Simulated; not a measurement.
# CO2: a point defect seen from the nuclei (Hf on a C site), part 2 of 4

How do the nuclei near a point defect see it? The defect is Hf on a C site in CO2 (cell charge 0), first unrelaxed. The cell is a supercell built from a computed entry of the Materials Project. Planned: a single point, then a relaxation, then a check of chi_scale with xc, then r2SCAN.

DFT, PBE, plane-wave PAW, default files, scalar-relativistic, as far as a step names no other. The steps go on from the part before.

**3. Ions relaxed**

Changes to input.yaml since step 2:

```diff
@@ -68 +68,4 @@
     contact_densities: true
+relax:
+  f_tol: 0.03
+  max_steps: 40
```

Started as:

```sh
$ dft run input.yaml --threads 1 --pin off --max-ram 3072MiB --backend cpu --events-out ev --progress --plain --runs-dir out
```

Output:

```text
Warning: output.stress: scf.convergence.dr2_threshold = 1e-7 eV (the SCF's general default) is looser than the 4.8e-9 eV advised for a printed stress (1e-10 eV for each atom of the cell: 48). What an SCF threshold leaves in a stress goes as its square root, and in the free energy as the threshold itself, and one threshold admits the most on a small cell: of the crystals measured, under no hybrid functional and no lock of the moments, on runs that ended without the residual-converged pass, on stresses that held no estimate of that error, the worst erred by over 100 MPa in a component at 1e-7 eV an atom and by under 5 at 1e-10. Every solve of this run answers to scf.convergence.dr2_threshold, and the tensor of one is reported: a single SCF on the reported geometry and on this run's grids (its basis.xc_grid and basis.ecutrho_ratio typed), with scf.convergence.dr2_threshold at 4.8e-9 eV or tighter, prints it and tightens no other solve. Else set scf.convergence.dr2_threshold to 4.8e-9 eV or tighter. The threshold is an SCF's pass mark: one that does not reach it within its budget of iterations ends unconverged, or closes short of it on a stop that the run arms, and scf.convergence.dr2_threshold's page says what that costs each kind of run
Warning: RAYON_NUM_THREADS=1 ignored (pool sized by the plan → 1); use --threads N
Hf: output.efg is read without spin–orbit coupling, which moves field gradients at and beside such atoms by some per cent and up to a factor of two; PAW files take it under magnetization.noncollinear and magnetization.spin_orbit
Engine: dft, aarch64-unknown-linux-gnu
Pseudopotentials: kind: paw
Pseudopotential: Hf, paw, valence charge 26, recommended cutoff 420 eV (normal), Hf.paw
Pseudopotential: C, paw, valence charge 4, recommended cutoff 420 eV (normal), C.paw
Pseudopotential: O, paw, valence charge 6, recommended cutoff 420 eV (normal), O.paw
Functional definition: PBE
  parameter kappa = 0.804
  parameter beta = 0.06672455060314922
  exchange = pbe_x(kappa = kappa, mu = beta*pi^2/3)
  correlation = pbe_c(beta = beta)
Crystal: 48 atoms, lattice volume = 671.738 Å³
Basis set: ecut = 420 eV, 13161 PW (Γ), exchange–correlation on 144×144×144 points (8 copies of the dense FFT grid, shifted against one another)
Bands: 187, of which v1, the nominal top of the filled ones, is band 139 counted from 1 (138 counted from 0)
Symmetry: 6 space group operations
Space group: R-3 (ITA 148), of the structure as read, at distance tolerance 8.8e-5 Å
k-points: 6 of 27
Non-local potential: Hf, projectors of the file, l = 0: 3, l = 1: 2, l = 2: 2, l = 3: 3
Non-local potential: C, projectors of the file, l = 0: 2, l = 1: 2, l = 2: 1
Non-local potential: O, projectors of the file, l = 0: 2, l = 1: 2, l = 2: 1
PAW form: soft (Blöchl's): semilocal exchange-correlation on the pseudo side does not see the compensation charge
PAW one-centre angular grid: Hf, 590 points (default); XC on 64 Gauss nodes
PAW one-centre angular grid: C, 110 points (default); XC on 64 Gauss nodes
PAW one-centre angular grid: O, 110 points (default); XC on 64 Gauss nodes
Initial density: superposition of atomic densities (neutral atoms: chi_scale 0, normalization atom), corrected by the library's trained network
Initial wavefunctions: pseudopotential atomic-orbital guess
Functional: x = pbe(κ = 0.804, μ = 0.2195149727645171), c = pbe(β = 0.06672455060314922)
SCF iter   1: F=—  HF=-37621.105408 eV  |F-HF|=—  |Δ(HF+E_count)|=         —  Δρ=1.68e-1  dr2=1.98e2  ethr=1.77e-3  ⟨swp⟩=6.0  Hψ=5785  notcnv=0  defer=15
preconditioner: auto → LDOS  [metal: Δε(μ)=0.005 eV  Ē_g=14.084 eV  σ=0.010 eV  W_gap=0.13  n_scr=156 (ndim 8)  ℏωp=22.5 eV  f_vac=0.181  D(μ)=84.74/eV (n_scr^D=1242)  β→1.0]
SCF iter   2: F=—  HF=-37620.914975 eV  |F-HF|=—  |Δ(HF+E_count)|=   1.90e-1  Δρ=1.22e-1  dr2=6.62e1  ethr=1.77e-3  ⟨swp⟩=5.0  Hψ=3933  notcnv=0  defer=237
SCF iter   3: F=—  HF=-37586.126330 eV  |F-HF|=—  |Δ(HF+E_count)|=    3.48e1  Δρ=7.59e-2  dr2=2.90e1  ethr=1.77e-3  ⟨swp⟩=5.0  Hψ=4295  notcnv=0  defer=222
SCF iter   4: F=—  HF=-37576.668630 eV  |F-HF|=—  |Δ(HF+E_count)|=    9.46e0  Δρ=2.75e-2  dr2=4.72e0  ethr=1.77e-3  ⟨swp⟩=4.0  Hψ=3662  notcnv=0  defer=251
SCF iter   5: F=—  HF=-37575.976631 eV  |F-HF|=—  |Δ(HF+E_count)|=   6.92e-1  Δρ=1.33e-2  dr2=1.61e0  ethr=1.70e-3  ⟨swp⟩=2.8  Hψ=2171  notcnv=0  defer=247
SCF iter   6: F=—  HF=-37575.868913 eV  |F-HF|=—  |Δ(HF+E_count)|=   1.08e-1  Δρ=4.56e-3  dr2=2.97e-1  ethr=5.81e-4  ⟨swp⟩=3.7  Hψ=1501  notcnv=0  defer=247
SCF iter   7: F=—  HF=-37575.932658 eV  |F-HF|=—  |Δ(HF+E_count)|=   6.37e-2  Δρ=5.03e-3  dr2=1.78e-1  ethr=1.07e-4  ⟨swp⟩=3.3  Hψ=2212  notcnv=0  defer=240
SCF iter   8: F=—  HF=-37575.924398 eV  |F-HF|=—  |Δ(HF+E_count)|=   8.26e-3  Δρ=2.43e-3  dr2=4.44e-2  ethr=6.40e-5  ⟨swp⟩=2.0  Hψ=1518  notcnv=0  defer=240
SCF iter   9: F=—  HF=-37575.929901 eV  |F-HF|=—  |Δ(HF+E_count)|=   5.50e-3  Δρ=1.76e-3  dr2=4.75e-2  ethr=1.60e-5  ⟨swp⟩=3.5  Hψ=1781  notcnv=0  defer=240
SCF iter  10: F=—  HF=-37575.936704 eV  |F-HF|=—  |Δ(HF+E_count)|=   6.80e-3  Δρ=1.53e-3  dr2=2.75e-2  ethr=1.60e-5  ⟨swp⟩=2.5  Hψ=939  notcnv=0  defer=240
SCF iter  11: F=—  HF=-37575.936155 eV  |F-HF|=—  |Δ(HF+E_count)|=   5.49e-4  Δρ=7.69e-4  dr2=5.59e-3  ethr=9.91e-6  ⟨swp⟩=2.5  Hψ=1626  notcnv=0  defer=240
SCF iter  12: F=—  HF=-37575.936427 eV  |F-HF|=—  |Δ(HF+E_count)|=   2.73e-4  Δρ=6.09e-4  dr2=5.95e-3  ethr=2.01e-6  ⟨swp⟩=2.2  Hψ=1785  notcnv=0  defer=240
SCF iter  13: F=—  HF=-37575.935984 eV  |F-HF|=—  |Δ(HF+E_count)|=   4.43e-4  Δρ=5.48e-4  dr2=4.38e-3  ethr=2.01e-6  ⟨swp⟩=3.5  Hψ=1270  notcnv=0  defer=240
SCF iter  14: F=—  HF=-37575.935581 eV  |F-HF|=—  |Δ(HF+E_count)|=   4.04e-4  Δρ=1.65e-4  dr2=3.61e-4  ethr=1.58e-6  ⟨swp⟩=2.8  Hψ=1519  notcnv=0  defer=240
SCF iter  15: F=—  HF=-37575.935623 eV  |F-HF|=—  |Δ(HF+E_count)|=   4.24e-5  Δρ=8.69e-5  dr2=5.56e-5  ethr=1.30e-7  ⟨swp⟩=2.0  Hψ=1506  notcnv=0  defer=240
SCF iter  16: F=—  HF=-37575.935668 eV  |F-HF|=—  |Δ(HF+E_count)|=   4.48e-5  Δρ=6.25e-5  dr2=3.27e-5  ethr=8.09e-9  ⟨swp⟩=4.0  Hψ=3664  notcnv=0
SCF iter  17: F=-37575.935668 eV  HF=-37575.935673 eV  |F-HF|=4.72e-6  |Δ(HF+E_count)|=   4.95e-6  Δρ=3.86e-5  dr2=1.17e-5  ethr=8.09e-9  ⟨swp⟩=4.0  Hψ=3356  notcnv=0
SCF 1 converged in 17 iterations: F = -37575.935668 eV  dr2 = 1.17e-5
relax step   1: F+E_penalty+E_count = -37575.93566819 eV  Δ(F+E_penalty+E_count) = +0.000e0 eV  max|allowed force component| = 1.323e2 eV/Å  Δτ_max = 0.0000 Å  (17 SCF iters, dr2 threshold 2.25e-5 eV, accepted)
[... from here on, the SCF cycles and remarks between the steps are left out ...]
relax step   2: F+E_penalty+E_count = -37607.38693298 eV  Δ(F+E_penalty+E_count) = -3.145e1 eV  max|allowed force component| = 4.401e1 eV/Å  Δτ_max = 0.1950 Å  (8 SCF iters, dr2 threshold 1.00e-4 eV, accepted)
relax step   3: F+E_penalty+E_count = -37615.83787139 eV  Δ(F+E_penalty+E_count) = -8.451e0 eV  max|allowed force component| = 2.546e1 eV/Å  Δτ_max = 0.1950 Å  (13 SCF iters, dr2 threshold 1.00e-4 eV, accepted)
relax step   4: F+E_penalty+E_count = -37623.15922455 eV  Δ(F+E_penalty+E_count) = -7.321e0 eV  max|allowed force component| = 1.087e1 eV/Å  Δτ_max = 0.1987 Å  (15 SCF iters, dr2 threshold 1.00e-4 eV, accepted)
relax step   5: F+E_penalty+E_count = -37624.93435731 eV  Δ(F+E_penalty+E_count) = -1.775e0 eV  max|allowed force component| = 6.023e-1 eV/Å  Δτ_max = 0.1950 Å  (7 SCF iters, dr2 threshold 1.00e-4 eV, accepted)
relax step   6: F+E_penalty+E_count = -37625.48902494 eV  Δ(F+E_penalty+E_count) = -5.547e-1 eV  max|allowed force component| = 7.106e-1 eV/Å  Δτ_max = 0.1949 Å  (8 SCF iters, dr2 threshold 2.27e-5 eV, accepted)
relax step   7: F+E_penalty+E_count = -37625.96941228 eV  Δ(F+E_penalty+E_count) = -4.804e-1 eV  max|allowed force component| = 9.906e-1 eV/Å  Δτ_max = 0.1989 Å  (8 SCF iters, dr2 threshold 3.16e-5 eV, accepted)
relax step   8: F+E_penalty+E_count = -37626.37972701 eV  Δ(F+E_penalty+E_count) = -4.103e-1 eV  max|allowed force component| = 8.840e-1 eV/Å  Δτ_max = 0.1949 Å  (8 SCF iters, dr2 threshold 1.00e-4 eV, accepted)
relax step   9: F+E_penalty+E_count = -37626.53934676 eV  Δ(F+E_penalty+E_count) = -1.596e-1 eV  max|allowed force component| = 4.777e-1 eV/Å  Δτ_max = 0.1737 Å  (8 SCF iters, dr2 threshold 1.00e-4 eV, accepted)
relax step  10: F+E_penalty+E_count = -37626.60257283 eV  Δ(F+E_penalty+E_count) = -6.323e-2 eV  max|allowed force component| = 1.795e-1 eV/Å  Δτ_max = 0.1949 Å  (7 SCF iters, dr2 threshold 6.66e-5 eV, accepted)
relax step  11: F+E_penalty+E_count = -37626.62609200 eV  Δ(F+E_penalty+E_count) = -2.352e-2 eV  max|allowed force component| = 1.181e-1 eV/Å  Δτ_max = 0.0606 Å  (8 SCF iters, dr2 threshold 4.55e-6 eV, accepted)
relax step  12: F+E_penalty+E_count = -37626.62845244 eV  Δ(F+E_penalty+E_count) = -2.360e-3 eV  max|allowed force component| = 1.447e-1 eV/Å  Δτ_max = 0.0437 Å  (8 SCF iters, dr2 threshold 1.97e-6 eV, accepted)
relax step  13: F+E_penalty+E_count = -37626.63339529 eV  Δ(F+E_penalty+E_count) = -4.943e-3 eV  max|allowed force component| = 8.972e-2 eV/Å  Δτ_max = 0.0269 Å  (6 SCF iters, dr2 threshold 9.06e-6 eV, accepted)
relax step  14: F+E_penalty+E_count = -37626.63500742 eV  Δ(F+E_penalty+E_count) = -1.612e-3 eV  max|allowed force component| = 3.562e-2 eV/Å  Δτ_max = 0.0103 Å  (6 SCF iters, dr2 threshold 3.09e-6 eV, accepted)
relax step  15: F+E_penalty+E_count = -37626.63507947 eV  Δ(F+E_penalty+E_count) = -7.205e-5 eV  max|allowed force component| = 8.392e-3 eV/Å  Δτ_max = 0.0073 Å  (8 SCF iters, accepted)
NSCF: frozen V_eff on 6 k-points
the band table was solved once a step of the walk had ended and its energy, with any forces and stress, was formed, with the checks that follow a solve (5230 applications of the Hamiltonian). They found nothing against the state; the energy, forces and stress were not computed again (output.eigenvalues in the input reference)
SCF converged after 8 iterations
Free energy (F): -37626.635079 eV
Harris-Foulkes:  -37626.635079 eV  (|F-HF|=1.25e-8)
Internal energy: -37626.635079 eV  (E = F + TS)
E sigma→0 (E₀):  -37626.635079 eV
Fermi energy:    4.105380 eV
--- Per-component energies (eV) ---
[... 14 lines left out ...]
--- Forces (eV/Å), atoms counted from 1 ---
  atom   1  Hf     0.00000000     0.00000000    -0.00000000
  atom   2  C     -0.00000000     0.00000000    -0.00000000
  atom   3  C     -0.00000000     0.00000000    -0.00778699
  atom   4  C      0.00000000    -0.00000000     0.00778699
  atom   5  C      0.00551398    -0.00650713     0.00057620
  atom   6  C      0.00450080    -0.00276139     0.00626509
[... 42 lines left out ...]
  max |Σ_I F_I| component: 3.90e-18 eV/Å
--- Stress (GPa, compression-positive) ---
        1.405172      -0.000002      -0.000000
        0.000002       1.405172      -0.000000
        0.000000      -0.000000       1.998045
  P = ⅓ Tr σ = 1.6028 GPa (16.028 kbar)
--- PAW observables at the nuclei: V_zz in 10²¹ V/m², potentials from the cell's mean, atoms counted from 1 ---
  atom   1  Hf V_zz =  -169.347454   η = 0.0000   by run symmetry: allowed   C_q = -13779.0129 MHz
            electrostatic potential = -14165.957853 V   contact ρ = 7528445.095160 e/Å³
  atom   2  C  V_zz =    -2.913621   η = 0.0000   by run symmetry: allowed
            electrostatic potential = -405.759963 V   contact ρ = 869.134636 e/Å³
  atom   3  C  V_zz =    -2.893341   η = 0.0000   by run symmetry: allowed
            electrostatic potential = -405.662703 V   contact ρ = 869.172037 e/Å³
  atom   4  C  V_zz =    -2.893341   η = 0.0000   by run symmetry: allowed
            electrostatic potential = -405.662703 V   contact ρ = 869.172037 e/Å³
  atom   5  C  V_zz =    -3.004080   η = 0.0124   by run symmetry: allowed
            electrostatic potential = -405.962398 V   contact ρ = 869.096288 e/Å³
  atom   6  C  V_zz =    -2.819966   η = 0.0913   by run symmetry: allowed
            electrostatic potential = -404.647080 V   contact ρ = 869.012255 e/Å³
  atom   7  C  V_zz =    -3.004080   η = 0.0124   by run symmetry: allowed
            electrostatic potential = -405.962398 V   contact ρ = 869.096287 e/Å³
  atom   8  C  V_zz =    -2.819966   η = 0.0913   by run symmetry: allowed
            electrostatic potential = -404.647080 V   contact ρ = 869.012255 e/Å³
  atom   9  C  V_zz =    -3.004080   η = 0.0124   by run symmetry: allowed
            electrostatic potential = -405.962398 V   contact ρ = 869.096288 e/Å³
  atom  10  C  V_zz =    -2.819966   η = 0.0913   by run symmetry: allowed
            electrostatic potential = -404.647080 V   contact ρ = 869.012255 e/Å³
  atom  11  C  V_zz =    -2.819966   η = 0.0913   by run symmetry: allowed
            electrostatic potential = -404.647080 V   contact ρ = 869.012255 e/Å³
  atom  12  C  V_zz =    -3.004080   η = 0.0124   by run symmetry: allowed
            electrostatic potential = -405.962398 V   contact ρ = 869.096288 e/Å³
  atom  13  C  V_zz =    -2.819966   η = 0.0913   by run symmetry: allowed
            electrostatic potential = -404.647080 V   contact ρ = 869.012255 e/Å³
  atom  14  C  V_zz =    -3.004080   η = 0.0124   by run symmetry: allowed
            electrostatic potential = -405.962398 V   contact ρ = 869.096288 e/Å³
  atom  15  C  V_zz =    -2.819966   η = 0.0913   by run symmetry: allowed
            electrostatic potential = -404.647080 V   contact ρ = 869.012255 e/Å³
  atom  16  C  V_zz =    -3.004080   η = 0.0124   by run symmetry: allowed
            electrostatic potential = -405.962398 V   contact ρ = 869.096287 e/Å³
  atom  17  O  V_zz =    +7.200779   η = 0.0000   by run symmetry: allowed   C_q = -4.4538 MHz
            electrostatic potential = -614.978739 V   contact ρ = 2159.380764 e/Å³
  atom  18  O  V_zz =    -7.445175   η = 0.0000   by run symmetry: allowed   C_q = +4.6050 MHz
            electrostatic potential = -619.413964 V   contact ρ = 2159.113054 e/Å³
  atom  19  O  V_zz =    +6.093078   η = 0.0000   by run symmetry: allowed   C_q = -3.7687 MHz
            electrostatic potential = -614.984421 V   contact ρ = 2160.236305 e/Å³
  atom  20  O  V_zz =    +7.969710   η = 0.0000   by run symmetry: allowed   C_q = -4.9294 MHz
            electrostatic potential = -614.710549 V   contact ρ = 2159.024018 e/Å³
  atom  21  O  V_zz =    -7.445175   η = 0.0000   by run symmetry: allowed   C_q = +4.6050 MHz
            electrostatic potential = -619.413964 V   contact ρ = 2159.113054 e/Å³
  atom  22  O  V_zz =    +7.200779   η = 0.0000   by run symmetry: allowed   C_q = -4.4538 MHz
            electrostatic potential = -614.978739 V   contact ρ = 2159.380764 e/Å³
  atom  23  O  V_zz =    +7.969710   η = 0.0000   by run symmetry: allowed   C_q = -4.9294 MHz
            electrostatic potential = -614.710549 V   contact ρ = 2159.024018 e/Å³
  atom  24  O  V_zz =    +6.093078   η = 0.0000   by run symmetry: allowed   C_q = -3.7687 MHz
            electrostatic potential = -614.984421 V   contact ρ = 2160.236305 e/Å³
  atom  25  O  V_zz =    +7.686541   η = 0.2516   by run symmetry: allowed   C_q = -4.7543 MHz
            electrostatic potential = -615.335223 V   contact ρ = 2159.087619 e/Å³
  atom  26  O  V_zz =    +6.104108   η = 0.1397   by run symmetry: allowed   C_q = -3.7755 MHz
            electrostatic potential = -614.047338 V   contact ρ = 2159.968868 e/Å³
  atom  27  O  V_zz =    +7.686541   η = 0.2516   by run symmetry: allowed   C_q = -4.7543 MHz
            electrostatic potential = -615.335223 V   contact ρ = 2159.087619 e/Å³
  atom  28  O  V_zz =    +6.104108   η = 0.1397   by run symmetry: allowed   C_q = -3.7755 MHz
            electrostatic potential = -614.047338 V   contact ρ = 2159.968868 e/Å³
  atom  29  O  V_zz =    +7.686541   η = 0.2516   by run symmetry: allowed   C_q = -4.7543 MHz
            electrostatic potential = -615.335223 V   contact ρ = 2159.087619 e/Å³
  atom  30  O  V_zz =    +6.104108   η = 0.1397   by run symmetry: allowed   C_q = -3.7755 MHz
            electrostatic potential = -614.047338 V   contact ρ = 2159.968868 e/Å³
  atom  31  O  V_zz =    +7.260246   η = 0.2398   by run symmetry: allowed   C_q = -4.4906 MHz
            electrostatic potential = -615.330476 V   contact ρ = 2159.315143 e/Å³
  atom  32  O  V_zz =    +9.186331   η = 0.0919   by run symmetry: allowed   C_q = -5.6819 MHz
            electrostatic potential = -613.737055 V   contact ρ = 2158.031720 e/Å³
  atom  33  O  V_zz =    +7.260246   η = 0.2398   by run symmetry: allowed   C_q = -4.4906 MHz
            electrostatic potential = -615.330476 V   contact ρ = 2159.315143 e/Å³
  atom  34  O  V_zz =    +9.186331   η = 0.0919   by run symmetry: allowed   C_q = -5.6819 MHz
            electrostatic potential = -613.737055 V   contact ρ = 2158.031720 e/Å³
  atom  35  O  V_zz =    +7.260246   η = 0.2398   by run symmetry: allowed   C_q = -4.4906 MHz
            electrostatic potential = -615.330476 V   contact ρ = 2159.315143 e/Å³
  atom  36  O  V_zz =    +9.186331   η = 0.0919   by run symmetry: allowed   C_q = -5.6819 MHz
            electrostatic potential = -613.737055 V   contact ρ = 2158.031720 e/Å³
  atom  37  O  V_zz =    +6.104108   η = 0.1397   by run symmetry: allowed   C_q = -3.7755 MHz
            electrostatic potential = -614.047338 V   contact ρ = 2159.968868 e/Å³
  atom  38  O  V_zz =    +7.686541   η = 0.2516   by run symmetry: allowed   C_q = -4.7543 MHz
            electrostatic potential = -615.335223 V   contact ρ = 2159.087619 e/Å³
  atom  39  O  V_zz =    +6.104108   η = 0.1397   by run symmetry: allowed   C_q = -3.7755 MHz
            electrostatic potential = -614.047338 V   contact ρ = 2159.968868 e/Å³
  atom  40  O  V_zz =    +7.686541   η = 0.2516   by run symmetry: allowed   C_q = -4.7543 MHz
            electrostatic potential = -615.335223 V   contact ρ = 2159.087619 e/Å³
  atom  41  O  V_zz =    +6.104108   η = 0.1397   by run symmetry: allowed   C_q = -3.7755 MHz
            electrostatic potential = -614.047338 V   contact ρ = 2159.968868 e/Å³
  atom  42  O  V_zz =    +7.686541   η = 0.2516   by run symmetry: allowed   C_q = -4.7543 MHz
            electrostatic potential = -615.335223 V   contact ρ = 2159.087619 e/Å³
  atom  43  O  V_zz =    +9.186331   η = 0.0919   by run symmetry: allowed   C_q = -5.6819 MHz
            electrostatic potential = -613.737055 V   contact ρ = 2158.031720 e/Å³
  atom  44  O  V_zz =    +7.260246   η = 0.2398   by run symmetry: allowed   C_q = -4.4906 MHz
            electrostatic potential = -615.330476 V   contact ρ = 2159.315143 e/Å³
  atom  45  O  V_zz =    +9.186331   η = 0.0919   by run symmetry: allowed   C_q = -5.6819 MHz
            electrostatic potential = -613.737055 V   contact ρ = 2158.031720 e/Å³
  atom  46  O  V_zz =    +7.260246   η = 0.2398   by run symmetry: allowed   C_q = -4.4906 MHz
            electrostatic potential = -615.330476 V   contact ρ = 2159.315143 e/Å³
  atom  47  O  V_zz =    +9.186331   η = 0.0919   by run symmetry: allowed   C_q = -5.6819 MHz
            electrostatic potential = -613.737055 V   contact ρ = 2158.031720 e/Å³
  atom  48  O  V_zz =    +7.260246   η = 0.2398   by run symmetry: allowed   C_q = -4.4906 MHz
            electrostatic potential = -615.330476 V   contact ρ = 2159.315143 e/Å³
--- Band table (eV; the first three rows and the last of 6) ---
[... 4 lines left out ...]
--- Relaxed structure (15 steps of the walk, 15 accepted, 0 SCFs on fresh bases) ---
  F+E_penalty+E_count = -37626.63507947 eV   max|allowed force component| = 8.392e-3 eV/Å
  atoms:
[... 48 lines left out ...]
--- Löwdin populations: 48 sites ---
  site symbol       q [e]
[... 48 lines left out ...]
  spilling = 0.012575 (of n_electrons = 278.000000)
```

Run time: 21 min. Hardware: 1 thread of Arm Neoverse V1, shared host; peak memory 1.5 GiB.

Relaxation path:

```tsv
step	energy change (eV)	largest force component (eV/Å)
1	0.0000	132.337
2	-31.4513	44.007
3	-39.9022	25.457
4	-47.2236	10.867
5	-48.9987	0.602
6	-49.5534	0.711
7	-50.0337	0.991
8	-50.4441	0.884
9	-50.6037	0.478
10	-50.6669	0.180
11	-50.6904	0.118
12	-50.6928	0.145
13	-50.6977	0.090
14	-50.6993	0.036
15	-50.6994	0.008
```

Atom 18 and its like (O) moved farthest, 0.733 Å; the mean move was 0.247 Å.

At the end: gap on the mesh 2.07 eV, largest force 0.009 eV/Å, pressure 1.6 GPa.

Beside the values of step 2 (V_zz in 10²¹ V/m²):

```tsv
site	atoms	V_zz, PBE	V_zz, PBE relaxed	η, PBE	η, PBE relaxed
Hf	1	377.4	-169.3	0.00	0.00
O18	18, 21	21.6	-7.45	0.00	0.00
O32	32, 34, 36, …	7.32	9.19	0.08	0.09
O25	25, 27, 29, …	7.09	7.69	0.01	0.25
C6	6, 8, 10, …	-2.79	-2.82	0.13	0.09
C5	5, 7, 9, …	-2.90	-3.00	0.00	0.01
O31	31, 33, 35, …	7.05	7.26	0.03	0.24
O26	26, 28, 30, …	6.99	6.10	0.04	0.14
O19	19, 24	7.21	6.09	0.00	0.00
O20	20, 23	7.13	7.97	0.00	0.00
C3	3, 4	-2.91	-2.89	0.00	0.00
O17	17, 22	7.14	7.20	0.00	0.00
C2	2	-2.90	-2.91	0.00	0.00
```

Like atoms gathered into sites: 11 of 13, those nearest the defect, the farthest of each element and the two largest gradients.

```tsv
site	atoms	distance from the defect (Å)	V_zz (10²¹ V/m²)	η	C_Q (MHz)
Hf	1	0.00	-169.3	0.00	-13779 (¹⁷⁷Hf)
O18	18, 21	1.90	-7.45	0.00	4.61 (¹⁷O)
O32	32, 34, 36, 43, …	2.57	9.19	0.09	-5.68 (¹⁷O)
C6	6, 8, 10, 11, …	3.56	-2.82	0.09	–
O25	25, 27, 29, 38, …	3.79	7.69	0.25	-4.75 (¹⁷O)
C5	5, 7, 9, 12, …	3.82	-3.00	0.01	–
O31	31, 33, 35, 44, …	4.29	7.26	0.24	-4.49 (¹⁷O)
O26	26, 28, 30, 37, …	4.63	6.10	0.14	-3.78 (¹⁷O)
O19	19, 24	5.21	6.09	0.00	-3.77 (¹⁷O)
O17	17, 22	6.34	7.20	0.00	-4.45 (¹⁷O)
C2	2	6.95	-2.91	0.00	–
```

Direction of the V_zz axis (Cartesian unit vector):

```tsv
site	atom	x	y	z
Hf	1	0.00	0.00	1.00
C2	2	0.00	0.00	1.00
C3	3	0.00	0.00	1.00
C5	5	0.74	-0.55	0.39
C6	6	0.88	-0.23	0.42
O17	17	0.00	0.00	1.00
O18	18	0.00	0.00	1.00
O19	19	0.00	0.00	1.00
O20	20	0.00	0.00	1.00
O25	25	0.67	-0.65	0.37
```

The sizes of the gradients above 0.15 moved by 8 % in the median, 66 % at the site that moves most (small gradients counted from 0.15; O18, 21.6 to -7.45), with a change of sign at Hf, O18.

(Continued in part 3 of 4.)
